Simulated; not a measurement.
# BGeHF (doublet): one geometry, many settings at a displaced geometry (v1), part 2 of 2

Gaussian basis; the settings change from run to run.

### 9 CCSDTQ on UHF/STO-3G

in.yaml reads:

```yaml
crystal:
  periodic: [false, false, false]
  atoms:
    - {symbol: F, position_ang: [0.002349, -0.355211, 1.622424]}
    - {symbol: B, position_ang: [0.001478, -0.305999, 0.312892]}
    - {symbol: Ge, position_ang: [0.049473, -0.274761, -1.663087]}
    - {symbol: H, position_ang: [-0.053300, 0.935971, -0.272228]}
basis:
  gaussian: {orbitals: STO-3G}
magnetization: {spin_polarized: true, initial_magnetization: 1}
correlation: {method: ccsdtq, electrons: outside_noble_gas}
```

Command:

```console
> dft run in.yaml --threads 1 --pin off --events-out ev --progress --plain --max-ram 2393MiB
```

Log:

```text
Functional definition: HF
  name "HF"
  cite "Fock, Z. Phys. 61, 126 (1930) doi:10.1007/BF01340294"
  parent pbe
  exchange = exact_x
  correlation = 0
411 factors; integrals over basis functions are off by at most 6.2e-8 eV
mean field evaluation 1: about -59173.8882 eV, gradient 1.3e1 eV
mean field evaluation 2: about -59173.9337 eV, gradient 1.3e1 eV
mean field evaluation 4: about -59175.3946 eV, gradient 1.5e0 eV
mean field evaluation 8: about -59175.4633 eV, gradient 6.8e-3 eV
mean field evaluation 16: about -59175.3482 eV, gradient 1.5e0 eV
mean field evaluation 32: about -59172.7679 eV, gradient 1.5e-1 eV
mean field -59175.46189638 eV, -2174.6581141231 hartree, gradient 1.6e-6 eV, S^2 0.759762; 0 other end points of the search recorded, 0 dependent functions left out
16 core orbitals not correlated, not the lowest: weight in the atoms' cores, before any rotation towards them, 0.644 or more for the frozen orbitals, at most 0.530 for the correlated occupied ones
reference -59175.46189638 eV, -2174.6581141231 hartree; 8, 7 occupied and 5, 6 virtual orbitals, 411 factors
second order -2.54530114 eV of doubles, -0.00000000 eV of singles
cycle   1  -2.83357956 eV  change   -2.9e-1 eV  update   1.1e-1
cycle   2  -3.15752983 eV  change   -3.2e-1 eV  update   6.1e-2
cycle   3  -3.37292708 eV  change   -2.2e-1 eV  update   3.9e-2
cycle   4  -3.41908748 eV  change   -4.6e-2 eV  update   2.1e-2
cycle   5  -3.43250707 eV  change   -1.3e-2 eV  update   1.4e-2
cycle   6  -3.43057465 eV  change    1.9e-3 eV  update   8.1e-3
cycle   7  -3.43149243 eV  change   -9.2e-4 eV  update   4.1e-3
cycle   8  -3.42905422 eV  change    2.4e-3 eV  update   3.0e-3
cycle   9  -3.42825780 eV  change    8.0e-4 eV  update   1.2e-3
cycle  10  -3.42896245 eV  change   -7.0e-4 eV  update   1.0e-3
cycle  11  -3.42928587 eV  change   -3.2e-4 eV  update   5.8e-4
cycle  12  -3.42912754 eV  change    1.6e-4 eV  update   2.5e-4
cycle  13  -3.42922221 eV  change   -9.5e-5 eV  update   1.5e-4
cycle  14  -3.42924146 eV  change   -1.9e-5 eV  update   9.6e-5
cycle  15  -3.42916845 eV  change    7.3e-5 eV  update   6.4e-5
cycle  16  -3.42915559 eV  change    1.3e-5 eV  update   5.8e-5
cycle  17  -3.42916259 eV  change   -7.0e-6 eV  update   4.0e-5
cycle  18  -3.42916221 eV  change    3.8e-7 eV  update   2.5e-5
cycle  19  -3.42916287 eV  change   -6.6e-7 eV  update   6.9e-6
cycle  20  -3.42916575 eV  change   -2.9e-6 eV  update   6.4e-6
cycle  21  -3.42916382 eV  change    1.9e-6 eV  update   6.9e-6
cycle  22  -3.42916361 eV  change    2.1e-7 eV  update   2.5e-6
cycle  23  -3.42916310 eV  change    5.2e-7 eV  update   1.4e-6
Total energy: -59178.89105947 eV, -2174.7841335425 hartree
```

It took 41 s on 1 thread of Intel Xeon, shared host.

From the report: ⟨S²⟩ of the determinant 0.760 (pure doublet: 0.75); correlation -3.4292 eV; T1 0.031; largest double amplitude 0.08.

### 10 CCSD(T) on UHF/cc-pVDZ

in.yaml, as its differences from that of step 9:

```diff
@@ -8,4 +8,5 @@
 basis:
-  gaussian: {orbitals: STO-3G}
+  gaussian: {orbitals: cc-pVDZ, point_charges: [{charge: 0.50, position_ang: [3.177, -0.068, -0.469]}]}
 magnetization: {spin_polarized: true, initial_magnetization: 1}
-correlation: {method: ccsdtq, electrons: outside_noble_gas}
+correlation: {method: ccsd_t, electrons: outside_noble_gas}
+scf: {lower_state_search: off}
```

Same command.

Log:

```text
Functional definition: HF
  name "HF"
  cite "Fock, Z. Phys. 61, 126 (1930) doi:10.1007/BF01340294"
  parent pbe
  exchange = exact_x
  correlation = 0
these checks for a lower state are left out or cut short: stability, starts, cluster_reference, orbital_swaps, neighbouring_geometries, increment
631 factors; integrals over basis functions are off by at most 1.2e-3 eV
mean field evaluation 1: about -59864.1324 eV, gradient 1.5e1 eV
mean field evaluation 2: about -59864.1700 eV, gradient 1.5e1 eV
mean field evaluation 4: about -59865.5609 eV, gradient 2.0e0 eV
mean field evaluation 8: about -59865.6375 eV, gradient 1.9e-1 eV
mean field evaluation 16: about -59865.6402 eV, gradient 2.9e-6 eV
mean field -59865.64020518 eV, -2200.0216991521 hartree, gradient 2.8e-6 eV, S^2 0.763446; 0 other end points of the search recorded, 0 dependent functions left out
16 core orbitals not correlated, not the lowest: weight in the atoms' cores, before any rotation towards them, 0.956 or more for the frozen orbitals, at most 0.044 for the correlated occupied ones
reference -59865.64020518 eV, -2200.0216991521 hartree; 8, 7 occupied and 36, 37 virtual orbitals, 631 factors
second order -9.14226642 eV of doubles, -0.00000000 eV of singles
cycle   1  -9.46510109 eV  change   -3.2e-1 eV  update   9.6e-2
cycle   2  -9.76467068 eV  change   -3.0e-1 eV  update   3.4e-2
cycle   3  -9.85576281 eV  change   -9.1e-2 eV  update   2.1e-2
cycle   4  -9.85607448 eV  change   -3.1e-4 eV  update   7.8e-3
cycle   5  -9.85389995 eV  change    2.2e-3 eV  update   4.1e-3
cycle   6  -9.85440004 eV  change   -5.0e-4 eV  update   1.8e-3
cycle   7  -9.85447619 eV  change   -7.6e-5 eV  update   7.3e-4
cycle   8  -9.85449786 eV  change   -2.2e-5 eV  update   2.9e-4
cycle   9  -9.85460914 eV  change   -1.1e-4 eV  update   1.2e-4
cycle  10  -9.85458567 eV  change    2.3e-5 eV  update   6.8e-5
cycle  11  -9.85458028 eV  change    5.4e-6 eV  update   4.3e-5
cycle  12  -9.85458896 eV  change   -8.7e-6 eV  update   2.7e-5
cycle  13  -9.85459594 eV  change   -7.0e-6 eV  update   1.8e-5
perturbative correction -0.29543364 eV, -0.0108569859 hartree
Total energy: -59875.79023476 eV, -2200.3947058591 hartree
Checks for a lower state left out: stability, starts, cluster_reference, orbital_swaps, neighbouring_geometries, increment
```

Run time: 3.1 s. Hardware: 1 thread of Intel Xeon, shared host.

From the report: ⟨S²⟩ of the determinant 0.763 (pure doublet: 0.75); correlation -10.1500 eV; T1 0.023; largest double amplitude 0.07.

### 11 All runs side by side

 † marks a result that the program doubts.

| level | correlated | functions | energy (eV) | time |
| --- | --- | --- | --- | --- |
| NEVPT4(SD)(1,2)/STO-3G † | outside noble gas | 29 | -59178.6192 | 0.67 s |
| BCCD on ROHF/STO-3G | outside noble gas | 29 | -59178.6141 | 2 s |
| MP2 on UHF/cc-pVDZ | outside noble gas | 60 | -59874.7332 | 1.5 s |
| CCSD(T) on ROHF/cc-pVDZ | valence | 60 | -59876.2582 | 6 s |
| NEVPT2(1,3)/STO-3G † | all | 29 | -59178.0583 | 0.62 s |
| CCSD on UHF/cc-pVDZ | outside noble gas | 60 | -59875.4520 | 7 s |
| BCCD(T) on ROHF/STO-3G | outside noble gas | 29 | -59178.8510 | 0.82 s |
| CCSDTQ on UHF/STO-3G | outside noble gas | 29 | -59178.8911 | 41 s |
| CCSD(T) on UHF/cc-pVDZ (beside a point charge) | outside noble gas | 60 | -59875.7902 | 3.1 s |

### 12 Summary of results

The summary covers parts 1 to 2.

| quantity | value |
| --- | --- |
| runs | 9 |
| quickest | NEVPT2(1,3)/STO-3G †, 0.62 s |
| slowest | CCSDTQ on UHF/STO-3G, 41 s |

Total energies in different bases, with other cores or another treatment of relativity can't be set against each other. CCSDTQ on UHF/STO-3G took 66 times as long as NEVPT2(1,3)/STO-3G †; the jobs differ in more than the method.
